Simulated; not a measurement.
## Molecular dynamics of TlAsF6

The input (input.yaml):

```yaml
accuracy: low
crystal:
  lattice:
    - [-3.898164, -2.250606, 5.202246]
    - [3.898164, -2.250606, 5.202246]
    - [0.0, 4.501212, 5.202246]
  atoms:
    - { symbol: Tl, position: [0.01604396, -0.05106541, 0.13000366] }
    - { symbol: As, position: [0.27380139, 0.32048164, 0.10355422] }
    - { symbol: F, position: [0.00357814, -0.12924832, 0.8553939] }
    - { symbol: F, position: [0.02132697, 0.17714018, 0.52594577] }
    - { symbol: F, position: [0.45504559, 1.13087251, 0.28536995] }
    - { symbol: F, position: [0.19656455, 0.50681396, 0.24915419] }
    - { symbol: F, position: [1.27097227, -0.19509903, 0.27618795] }
    - { symbol: F, position: [0.36840407, 0.21185137, 0.87690077] }
    - { symbol: Tl, position: [0.56981159, 0.60770512, 0.3653848] }
    - { symbol: As, position: [0.7002565, 0.58867643, 0.91704888] }
    - { symbol: F, position: [0.89083962, 0.45867544, 0.13070164] }
    - { symbol: F, position: [0.60238031, -0.13162674, 1.02890535] }
    - { symbol: F, position: [0.69909974, 0.28994425, 0.93948658] }
    - { symbol: F, position: [-0.07010618, 0.60356807, 0.70591514] }
    - { symbol: F, position: [0.49926525, 0.81307502, 0.79889674] }
    - { symbol: F, position: [0.84780582, 0.70436184, 0.3782418] }
basis:
  ecutwfc: 420.0
kpoints:
  mp_grid: { grid: [2, 2, 2] }
hamiltonian:
  xc: pbe
  dispersion: d3bj
scf:
  occupations: { method: fermi_dirac, width: 0.36 }
  lower_state_search: "off"
md:
  timestep: 1.5
  n_steps: 209
  ensemble: nvt_langevin
  temperature: 3360.0
  initial_velocities: maxwell_boltzmann
  seed: 517750
  friction: 0.02
  temperature_schedule:
    - { n_steps: 157, end_temperature: 300.0 }
    - { n_steps: 52, end_temperature: 300.0 }
```

Launched with:

```bash
$ dft run input.yaml --threads 2 --pin off --max-ram 5120MiB --backend cpu --events-out ev --progress --plain --runs-dir out
```

It goes on from the last frame of an earlier run, with new velocities.

Output, in part (step lines):

```
md step     0: t =     0.00 fs  T =  3150.0 K (target 3360.0 K)  F+E_penalty+E_count = -42291.64154069 eV  E_kin = 6.514704 eV  (9 SCF iters)
md step     1: t =     1.50 fs  T =  3481.5 K (target 3350.3 K)  F+E_penalty+E_count = -42291.51866946 eV  E_kin = 7.200353 eV  (8 SCF iters)
md step     2: t =     3.00 fs  T =  3441.2 K (target 3330.8 K)  F+E_penalty+E_count = -42291.35798475 eV  E_kin = 7.116866 eV  (8 SCF iters)
md step     3: t =     4.50 fs  T =  4059.8 K (target 3311.3 K)  F+E_penalty+E_count = -42291.15732792 eV  E_kin = 8.396353 eV  (9 SCF iters)
md step     4: t =     6.00 fs  T =  3271.4 K (target 3291.8 K)  F+E_penalty+E_count = -42290.93459192 eV  E_kin = 6.765843 eV  (9 SCF iters)
md step     5: t =     7.50 fs  T =  3277.4 K (target 3272.3 K)  F+E_penalty+E_count = -42290.68893417 eV  E_kin = 6.778170 eV  (7 SCF iters)
md step     6: t =     9.00 fs  T =  2899.6 K (target 3252.8 K)  F+E_penalty+E_count = -42290.45238958 eV  E_kin = 5.996886 eV  (6 SCF iters)
md step     7: t =    10.50 fs  T =  3306.6 K (target 3233.3 K)  F+E_penalty+E_count = -42290.22817885 eV  E_kin = 6.838628 eV  (7 SCF iters)
[... lines left out ...]
md step   208: t =   312.00 fs  T =   385.9 K (target 300.0 K)  F+E_penalty+E_count = -42296.27423892 eV  E_kin = 0.798017 eV  (6 SCF iters)
md step   209: t =   313.50 fs  T =   397.9 K (target 300.0 K)  F+E_penalty+E_count = -42296.28791476 eV  E_kin = 0.823018 eV  (8 SCF iters)
```

The steps, from the saved trajectory:

| time (fs) | T (K) | potential energy less start (eV) |
| --- | --- | --- |
| 0.0 | 3150 | 0.000 |
| 10.5 | 3307 | 1.413 |
| 21.0 | 3293 | 2.170 |
| 31.5 | 3178 | 1.266 |
| 42.0 | 3005 | 1.272 |
| 52.5 | 3221 | 2.015 |
| 63.0 | 4121 | 0.656 |
| 73.5 | 3388 | -0.608 |
| 84.0 | 3520 | -0.674 |
| 94.5 | 2516 | 0.259 |
| 105.0 | 1826 | 0.532 |
| 115.5 | 2077 | -0.692 |
| 126.0 | 2505 | -2.105 |
| 136.5 | 2058 | -2.364 |
| 147.0 | 2105 | -2.835 |
| 157.5 | 1919 | -2.958 |
| 168.0 | 1595 | -2.802 |
| 178.5 | 1135 | -3.018 |
| 189.0 | 1402 | -3.537 |
| 199.5 | 1100 | -3.758 |
| 210.0 | 1307 | -3.787 |
| 220.5 | 1169 | -4.133 |
| 231.0 | 789 | -3.549 |
| 241.5 | 529 | -3.512 |
| 252.0 | 565 | -3.985 |
| 262.5 | 588 | -4.412 |
| 273.0 | 502 | -4.642 |
| 283.5 | 472 | -4.673 |
| 294.0 | 538 | -4.626 |
| 304.5 | 354 | -4.567 |

The run went to its last step. The schedule's set-point averaged 556 K over the second half and the system 883 K, so it lags behind the ramp. A run of 0.31 ps of so small a system gives no equilibrium averages. Limits of this set-up: coarse k mesh, low accuracy level.

Mean squared displacements from the first frame to the last, about the centre of mass: Tl 0.28 Å², As 0.51 Å², F 1.60 Å².

Last frame:

```xyz
16
Lattice="-3.8982 -2.2506 5.2022 3.8982 -2.2506 5.2022 0.0000 4.5012 5.2022" Properties=species:S:1:pos:R:3
Tl 0.304 0.289 0.310
As 0.044 -0.666 3.953
F -0.322 2.733 5.420
F 2.504 1.995 4.097
F 2.468 -3.137 10.457
F 1.332 -1.661 4.672
F -5.424 -1.507 7.518
F -0.463 2.472 8.136
Tl 0.434 -0.775 8.198
As -0.953 0.437 11.470
F -2.740 -1.982 7.484
F -4.372 3.399 7.827
F -2.700 1.950 8.816
F 1.857 1.595 7.148
F 0.686 -0.133 11.113
F -0.263 -2.325 10.226
```

Run time: 19 min on 2 threads of Arm Neoverse V1, on a shared host, peak memory 0.8 GiB.
